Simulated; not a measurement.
# Sr2HfO4: a frozen normal mode, part 2 of 2

This session takes Sr2HfO4 and sets out to freeze in mode 8 at growing amplitude.

DFT PBE, scalar-relativistic, plane waves, PAW. Earlier steps stand in the parts before.

### Step 10. x = 0.030 Å

File input.yaml:

```yaml
crystal:
  lattice:
    - [-2.0632325867, 2.0632325867, 6.4030865035]
    - [2.0632325867, -2.0632325867, 6.4030865035]
    - [2.0632325867, 2.0632325867, -6.4030865035]
  atoms:
    - { symbol: Sr, position: [0.6493902387, 0.6493902387, 0.0033218903] }
    - { symbol: Sr, position: [0.3539316517, 0.3539316517, 0.0033218903] }
    - { symbol: Hf, position: [-0.0018463425, -0.0018463425, -0.003692685] }
    - { symbol: O, position: [0.4988105598, -0.0066865755, 0.4921239843] }
    - { symbol: O, position: [-0.0066865755, 0.4988105598, 0.4921239843] }
    - { symbol: O, position: [0.8404313197, 0.8404313197, 0.0102815376] }
    - { symbol: O, position: [0.1698502179, 0.1698502179, 0.0102815376] }
basis:
  ecutwfc: 420
kpoints:
  mp_grid: { grid: [8, 8, 8] }
hamiltonian:
  xc: pbe
scf:
  occupations: { method: gaussian, width: 0.05 }
output:
  forces: true
  stress: true
  eigenvalues: true
```

Command:

```console
> dft run input.yaml --threads 2 --pin off --max-ram 5120MiB --backend cpu --events-out ev --progress --plain --runs-dir out
```

The log of the run, shortened:

```text
[...]
SCF converged after 8 iterations
Free energy (F): -25091.605978 eV
[...]
E sigma→0 (E₀):  -25091.605978 eV
Fermi energy:    11.141443 eV
[...]
--- Forces (eV/Å), atoms counted from 1 ---
  atom   1  Sr    -0.04439674    -0.04439674     0.00354034
  atom   2  Sr    -0.04439674    -0.04439674    -0.00354034
  atom   3  Hf     0.10072975     0.10072975    -0.00000000
  atom   4  O      0.03284850     0.00570536    -0.00000000
  atom   5  O      0.00570536     0.03284850    -0.00000000
  atom   6  O     -0.02524525    -0.02524525     0.00764341
  atom   7  O     -0.02524525    -0.02524525    -0.00764341
[...]
--- Stress (GPa, compression-positive) ---
        0.017667      -0.016533       0.000000
       -0.016533       0.017667      -0.000000
        0.000000      -0.000000      -0.013172
  P = ⅓ Tr σ = 0.0074 GPa (0.074 kbar)
--- Band table (eV; the first three rows and the last of 95) ---
[...]
```

It took 14 s on 2 threads of Intel Xeon Platinum 8488C (Sapphire Rapids), shared host; peak memory 0.61 GiB.

### Step 11. Changed: mp_grid.grid [4, 4, 4], dispersion d4, occupations.method tetrahedron, width left out

input.yaml, as its differences from that of step 10:

```diff
@@ -16,10 +16,11 @@
 kpoints:
-  mp_grid: { grid: [8, 8, 8] }
+  mp_grid: { grid: [4, 4, 4] }
 hamiltonian:
   xc: pbe
+  dispersion: d4
 scf:
-  occupations: { method: gaussian, width: 0.05 }
+  occupations: { method: tetrahedron }
 output:
   forces: true
+  eigenvalues: true
   stress: true
-  eigenvalues: true
```

Command:

```console
> dft run input.yaml --threads 2 --pin off --max-ram 5120MiB --backend cpu --events-out ev --progress --plain --runs-dir out
```

The log of the run, shortened:

```text
Warning: output.forces, output.stress, relax.cell or npt_langevin: where a Kohn–Sham band that disperses or a degenerate level is filled in part under the method tetrahedron, the forces or the stress that this run publishes need not agree with its energy (scf.occupations.method in the [...]
Warning: RAYON_NUM_THREADS=2 ignored (pool sized by the plan → 2); use --threads N
[...]
band count auto-derived: 43 (N_el = 70.0; filled up to band 35; 42 by the electrons, moments and atoms)
[...]
[... 5 set-up lines as earlier in the session ...]
[...]
Crystal: 7 atoms, lattice volume = 109.030 Å³
Basis set: ecut = 420 eV, 2137 PW (Γ), FFT grids on a1+a3, a2+a3, a3, exchange–correlation on 60×60×96 points (8 copies of the dense FFT grid, shifted against one another)
[...]
SCF converged after 8 iterations
Stability not checked: this state was not tested for a lower state beside it, because cold or Methfessel-Paxton smearing, or corrected tetrahedra, fill the levels in a way that the test cannot read (fill_not_monotonic; see scf.lower_state_search)
Free energy (F): -25092.749510 eV
[...]
E sigma→0 (E₀):  -25092.749510 eV
Fermi energy:    9.293399 eV
[...]
--- Forces (eV/Å), atoms counted from 1 ---
  atom   1  Sr    -0.04392391    -0.04392391     0.00945982
  atom   2  Sr    -0.04392391    -0.04392391    -0.00945982
  atom   3  Hf     0.10514367     0.10514367    -0.00000000
  atom   4  O      0.02783707     0.00507100    -0.00000000
  atom   5  O      0.00507100     0.02783707    -0.00000000
  atom   6  O     -0.02510169    -0.02510169     0.01706411
  atom   7  O     -0.02510169    -0.02510169    -0.01706411
[...]
--- Stress (GPa, compression-positive) ---
       -1.730856      -0.016692       0.000000
       -0.016692      -1.730856      -0.000000
        0.000000       0.000000      -1.787405
  P = ⅓ Tr σ = -1.7497 GPa (-17.497 kbar)
--- Band table (eV; the first three rows and the last of 18) ---
[...]
```

Wall time 2.9 s (2 threads of Intel Xeon Platinum 8488C (Sapphire Rapids), shared host); peak memory 0.41 GiB.

```csv
run,ending,energy change,pressure (GPa),gap (eV),force (eV/Å),cycles,time
step 10,converged,0,0.0,3.70,0.14,8,14 s
variant,converged,-163.4 meV/atom (σ→0) (offset of the dispersion model),-1.7,3.70,0.15,8,2.9 s
```

Changing the k-point mesh, dispersion term and smearing moves the energy by -163.4 meV/atom (σ→0 values), and the pressure goes from 0.0 to -1.7 GPa. More than one kind of setting changed, and this run alone doesn't tell their shares apart. Cost: 2.9 s against 14 s.

### Step 12. x = 0.105 Å

File input.yaml:

```yaml
crystal:
  lattice:
    - [-2.0632325867, 2.0632325867, 6.4030865035]
    - [2.0632325867, -2.0632325867, 6.4030865035]
    - [2.0632325867, 2.0632325867, -6.4030865035]
  atoms:
    - { symbol: Sr, position: [0.6535426016, 0.6535426016, 0.0116266162] }
    - { symbol: Sr, position: [0.3580840146, 0.3580840146, 0.0116266162] }
    - { symbol: Hf, position: [-0.0064621987, -0.0064621987, -0.0129243974] }
    - { symbol: O, position: [0.4958369594, -0.0234030144, 0.472433945] }
    - { symbol: O, position: [-0.0234030144, 0.4958369594, 0.472433945] }
    - { symbol: O, position: [0.8532832417, 0.8532832417, 0.0359853816] }
    - { symbol: O, position: [0.1827021399, 0.1827021399, 0.0359853816] }
basis:
  ecutwfc: 420
kpoints:
  mp_grid: { grid: [8, 8, 8] }
hamiltonian:
  xc: pbe
scf:
  occupations: { method: gaussian, width: 0.05 }
output:
  forces: true
  stress: true
  eigenvalues: true
```

Command:

```console
> dft run input.yaml --threads 2 --pin off --max-ram 5120MiB --backend cpu --events-out ev --progress --plain --runs-dir out
```

The log of the run, shortened:

```text
Warning: RAYON_NUM_THREADS=2 ignored (pool sized by the plan → 2); use --threads N
[...]
[... 5 set-up lines as earlier in the session ...]
[...]
Crystal: 7 atoms, lattice volume = 109.030 Å³
Basis set: ecut = 420 eV, 2137 PW (Γ), FFT grids on a1+a3, a2+a3, a3, exchange–correlation on 60×60×96 points (8 copies of the dense FFT grid, shifted against one another)
Bands: 42, of which v1, the nominal top of the filled ones, is band 35 counted from 1 (34 counted from 0)
[... 2 set-up lines as earlier in the session ...]
k-points: 95 of 512 (time reversal used)
[...]
SCF iter   8: F=-25091.566765 eV  HF=-25091.566765 eV  |F-HF|=1.08e-8  |Δ(HF+E_count)|=   2.07e-7  Δρ=3.58e-6  dr2=1.68e-8  ethr=1.43e-10  ⟨swp⟩=10.9  Hψ=18050  notcnv=0
[...]
SCF converged after 8 iterations
Free energy (F): -25091.566765 eV
[...]
E sigma→0 (E₀):  -25091.566765 eV
Fermi energy:    11.183328 eV
[...]
--- Forces (eV/Å), atoms counted from 1 ---
  atom   1  Sr    -0.15655232    -0.15655232     0.04472920
  atom   2  Sr    -0.15655232    -0.15655232    -0.04472920
  atom   3  Hf     0.36296804     0.36296804    -0.00000000
  atom   4  O      0.12837340     0.01237464    -0.00000000
  atom   5  O      0.01237464     0.12837340    -0.00000000
  atom   6  O     -0.09530597    -0.09530597     0.08700059
  atom   7  O     -0.09530597    -0.09530597    -0.08700059
[...]
--- Stress (GPa, compression-positive) ---
        0.099139      -0.202784       0.000000
       -0.202784       0.099139       0.000000
        0.000000       0.000000      -0.217405
  P = ⅓ Tr σ = -0.0064 GPa (-0.064 kbar)
--- Band table (eV; the first three rows and the last of 95) ---
[...]
```

Run time: 14 s. Hardware: 2 threads of Intel Xeon Platinum 8488C (Sapphire Rapids), shared host; peak memory 0.61 GiB.

### Step 13. At x = 0.075 Å

File input.yaml:

```yaml
crystal:
  lattice:
    - [-2.0632325867, 2.0632325867, 6.4030865035]
    - [2.0632325867, -2.0632325867, 6.4030865035]
    - [2.0632325867, 2.0632325867, -6.4030865035]
  atoms:
    - { symbol: Sr, position: [0.6518816564, 0.6518816564, 0.0083047259] }
    - { symbol: Sr, position: [0.3564230694, 0.3564230694, 0.0083047259] }
    - { symbol: Hf, position: [-0.0046158562, -0.0046158562, -0.0092317124] }
    - { symbol: O, position: [0.4970263996, -0.0167164389, 0.4803099607] }
    - { symbol: O, position: [-0.0167164389, 0.4970263996, 0.4803099607] }
    - { symbol: O, position: [0.8481424729, 0.8481424729, 0.025703844] }
    - { symbol: O, position: [0.1775613711, 0.1775613711, 0.025703844] }
basis:
  ecutwfc: 420
kpoints:
  mp_grid: { grid: [8, 8, 8] }
hamiltonian:
  xc: pbe
scf:
  occupations: { method: gaussian, width: 0.05 }
output:
  forces: true
  stress: true
  eigenvalues: true
```

Command:

```console
> dft run input.yaml --threads 2 --pin off --max-ram 5120MiB --backend cpu --events-out ev --progress --plain --runs-dir out
```

The log of the run, shortened:

```text
[...]
SCF converged after 8 iterations
Free energy (F): -25091.587968 eV
[...]
E sigma→0 (E₀):  -25091.587968 eV
Fermi energy:    11.162991 eV
[...]
--- Forces (eV/Å), atoms counted from 1 ---
  atom   1  Sr    -0.11138447    -0.11138447     0.02266698
  atom   2  Sr    -0.11138447    -0.11138447    -0.02266698
  atom   3  Hf     0.25534148     0.25534148    -0.00000000
  atom   4  O      0.08664408     0.01172758    -0.00000000
  atom   5  O      0.01172758     0.08664408    -0.00000000
  atom   6  O     -0.06547224    -0.06547224     0.04517736
  atom   7  O     -0.06547224    -0.06547224    -0.04517736
[...]
--- Stress (GPa, compression-positive) ---
        0.055996      -0.103407       0.000000
       -0.103407       0.055996      -0.000000
        0.000000      -0.000000      -0.112477
  P = ⅓ Tr σ = -0.0002 GPa (-0.002 kbar)
--- Band table (eV; the first three rows and the last of 95) ---
[...]
```

It took 14 s on 2 threads of Intel Xeon Platinum 8488C (Sapphire Rapids), shared host; peak memory 0.61 GiB.

### Step 14. At x = 0.045 Å

File input.yaml:

```yaml
crystal:
  lattice:
    - [-2.0632325867, 2.0632325867, 6.4030865035]
    - [2.0632325867, -2.0632325867, 6.4030865035]
    - [2.0632325867, 2.0632325867, -6.4030865035]
  atoms:
    - { symbol: Sr, position: [0.6502207113, 0.6502207113, 0.0049828355] }
    - { symbol: Sr, position: [0.3547621243, 0.3547621243, 0.0049828355] }
    - { symbol: Hf, position: [-0.0027695137, -0.0027695137, -0.0055390275] }
    - { symbol: O, position: [0.4982158398, -0.0100298633, 0.4881859764] }
    - { symbol: O, position: [-0.0100298633, 0.4982158398, 0.4881859764] }
    - { symbol: O, position: [0.8430017041, 0.8430017041, 0.0154223064] }
    - { symbol: O, position: [0.1724206023, 0.1724206023, 0.0154223064] }
basis:
  ecutwfc: 420
kpoints:
  mp_grid: { grid: [8, 8, 8] }
hamiltonian:
  xc: pbe
scf:
  occupations: { method: gaussian, width: 0.05 }
output:
  forces: true
  stress: true
  eigenvalues: true
```

Command:

```console
> dft run input.yaml --threads 2 --pin off --max-ram 5120MiB --backend cpu --events-out ev --progress --plain --runs-dir out
```

The log of the run, shortened:

```text
Warning: RAYON_NUM_THREADS=2 ignored (pool sized by the plan → 2); use --threads N
[...]
[... 5 set-up lines as earlier in the session ...]
[...]
Crystal: 7 atoms, lattice volume = 109.030 Å³
Basis set: ecut = 420 eV, 2137 PW (Γ), FFT grids on a1+a3, a2+a3, a3, exchange–correlation on 60×60×96 points (8 copies of the dense FFT grid, shifted against one another)
Bands: 42, of which v1, the nominal top of the filled ones, is band 35 counted from 1 (34 counted from 0)
[... 2 set-up lines as earlier in the session ...]
k-points: 95 of 512 (time reversal used)
[...]
SCF iter   8: F=-25091.601737 eV  HF=-25091.601737 eV  |F-HF|=3.75e-9  |Δ(HF+E_count)|=   2.18e-7  Δρ=4.37e-6  dr2=2.37e-8  ethr=1.43e-10  ⟨swp⟩=10.9  Hψ=18361  notcnv=0
[...]
SCF converged after 8 iterations
Free energy (F): -25091.601737 eV
[...]
E sigma→0 (E₀):  -25091.601737 eV
Fermi energy:    11.146669 eV
[...]
--- Forces (eV/Å), atoms counted from 1 ---
  atom   1  Sr    -0.06665168    -0.06665168     0.00807838
  atom   2  Sr    -0.06665168    -0.06665168    -0.00807838
  atom   3  Hf     0.15160123     0.15160123    -0.00000000
  atom   4  O      0.04992439     0.00819538    -0.00000000
  atom   5  O      0.00819538     0.04992439    -0.00000000
  atom   6  O     -0.03820918    -0.03820918     0.01666086
  atom   7  O     -0.03820918    -0.03820918    -0.01666086
[...]
--- Stress (GPa, compression-positive) ---
        0.026846      -0.037207       0.000000
       -0.037207       0.026846      -0.000000
        0.000000      -0.000000      -0.037465
  P = ⅓ Tr σ = 0.0054 GPa (0.054 kbar)
--- Band table (eV; the first three rows and the last of 95) ---
[...]
```

Run time: 15 s. Hardware: 2 threads of Intel Xeon Platinum 8488C (Sapphire Rapids), shared host; peak memory 0.61 GiB.

### Step 15. Variant: ecutwfc 18.4 Ry, n_extra_bands 8

input.yaml, as its differences from that of step 14:

```diff
@@ -14,3 +14,3 @@
 basis:
-  ecutwfc: 420
+  ecutwfc: "18.4 Ry"
 kpoints:
@@ -21,5 +21,6 @@
   occupations: { method: gaussian, width: 0.05 }
+  n_extra_bands: 8
 output:
   forces: true
+  eigenvalues: true
   stress: true
-  eigenvalues: true
```

Command:

```console
> dft run input.yaml --threads 2 --pin off --max-ram 5120MiB --backend cpu --events-out ev --progress --plain --runs-dir out
```

The log of the run, shortened:

```text
Warning: basis.ecutwfc = 250.34475346308957 eV is below the records' recommended 420 eV, and the density's cutoff is lower with it unless basis.ecutrho_ratio is high enough to keep the records' density cutoff: compare with a run at a higher cutoff
Warning: RAYON_NUM_THREADS=2 ignored (pool sized by the plan → 2); use --threads N
[...]
scf.n_extra_bands = 8 over 35 filled bands (N_el = 70.0): the run solves 43 bands
[...]
[... 5 set-up lines as earlier in the session ...]
[...]
Crystal: 7 atoms, lattice volume = 109.030 Å³
Basis set: ecut = 250.34475346308957 eV, 965 PW (Γ), FFT grids on a1+a3, a2+a3, a3, exchange–correlation on 48×48×80 points (8 copies of the dense FFT grid, shifted against one another)
[...]
SCF iter   1: F=—  HF=-25083.891823 eV  |F-HF|=—  |Δ(HF+E_count)|=         —  Δρ=4.65e-2  dr2=8.55e-1  ethr=1.77e-3  ⟨swp⟩=9.0  Hψ=18163  notcnv=0
[...]
SCF iter   9: F=-25083.477224 eV  HF=-25083.477224 eV  |F-HF|=3.95e-9  |Δ(HF+E_count)|=   9.16e-8  Δρ=1.92e-6  dr2=6.87e-9  ethr=1.43e-10  ⟨swp⟩=10.2  Hψ=17768  notcnv=0
[...]
SCF converged after 9 iterations
Free energy (F): -25083.477224 eV
[...]
E sigma→0 (E₀):  -25083.477224 eV
Fermi energy:    11.127899 eV
[...]
--- Forces (eV/Å), atoms counted from 1 ---
  atom   1  Sr    -0.07809009    -0.07809009    -0.14879148
  atom   2  Sr    -0.07809009    -0.07809009     0.14879148
  atom   3  Hf     0.16997122     0.16997122    -0.00000000
  atom   4  O      0.03452934    -0.02092002    -0.00000000
  atom   5  O     -0.02092002     0.03452934     0.00000000
  atom   6  O     -0.01370392    -0.01370392     0.15868935
  atom   7  O     -0.01370392    -0.01370392    -0.15868935
[...]
--- Stress (GPa, compression-positive) ---
       -0.581713      -0.054715       0.000000
       -0.054715      -0.581713      -0.000000
        0.000000      -0.000000      -0.561588
  P = ⅓ Tr σ = -0.5750 GPa (-5.750 kbar)
--- Band table (eV; the first three rows and the last of 95) ---
[...]
```

Wall time 7.7 s (2 threads of Intel Xeon Platinum 8488C (Sapphire Rapids), shared host); peak memory 0.45 GiB.

```csv
run,ending,energy change,pressure (GPa),gap (eV),force (eV/Å),cycles,time
step 14,converged,0,0.0,3.71,0.21,8,15 s
variant,converged,+1.16 eV/atom,-0.6,3.63,0.24,9,7.7 s
```

Changing the cutoff and band count moves the energy by +1.16 eV/atom, and the pressure goes from 0.0 to -0.6 GPa, the gap on the mesh goes from 3.71 to 3.63 eV and the largest force goes from 0.21 to 0.24 eV/Å. The lower cutoff gives the higher energy: the smaller basis describes the state less well. The log warns that the cutoff is under what these potentials recommend, so the shift is basis error. Cost: 9 SCF cycles against 8, 7.7 s against 15 s. These settings are too coarse to quote as the system's properties.

### Step 16. Results of the scan

The scan, with free energies counted from the undisturbed cell:

```csv
x (Å),ΔE (meV/cell),force along the mode (eV/Å),pressure (GPa),gap on the mesh (eV)
-0.120,56.2,0.975,0.0,3.79
-0.060,13.6,0.459,0.0,3.72
0.000,0.0,0.000,0.0,3.69
0.030,3.4,-0.225,0.0,3.70
0.045,7.6,-0.340,0.0,3.71
0.075,21.4,-0.580,0.0,3.74
0.090,31.0,-0.706,0.0,3.76
0.105,42.6,-0.837,0.0,3.78
```

Not run, since symmetry makes them alike: 0.120 repeats -0.120, -0.090 repeats 0.090, 0.060 repeats -0.060, -0.030 repeats 0.030. Energy, pressure and gap are the same there.

### Step 17. What came out

This closing draws on all 2 parts.

| quantity | value |
| --- | --- |
| harmonic wavenumber of the mode | 142 cm⁻¹ |
| the same from the force at an amplitude of 0.030 Å | 142 cm⁻¹ |
| step 5, run with mp_grid.grid [10, 10, 10], xc revpbe, n_extra_bands 8 (against step 4) | converged; the pressure goes from 0.0 to 2.5 GPa; the gap on the mesh goes from 3.79 to 3.87 eV |
| step 8, run with an altered structure (against step 7) | converged, 12 SCF cycles; not a sound result |
| step 11, run with mp_grid.grid [4, 4, 4], dispersion d4, occupations.method tetrahedron, width left out (against step 10) | -163.4 meV/atom; the pressure goes from 0.0 to -1.7 GPa |
| step 15, run with ecutwfc 18.4 Ry, n_extra_bands 8 (against step 14) | +1.16 eV/atom; the pressure goes from 0.0 to -0.6 GPa; the gap on the mesh goes from 3.71 to 3.63 eV |

In words: The force at the smallest amplitude gives 142 cm⁻¹ against 142 cm⁻¹ from the phonon run, so the curve is close to a parabola there. The undisturbed cell stays the lowest of the sampled points. The gap on the mesh stays between 3.69 and 3.79 eV. Spin-orbit coupling is left out, which matters for the bands of Hf.
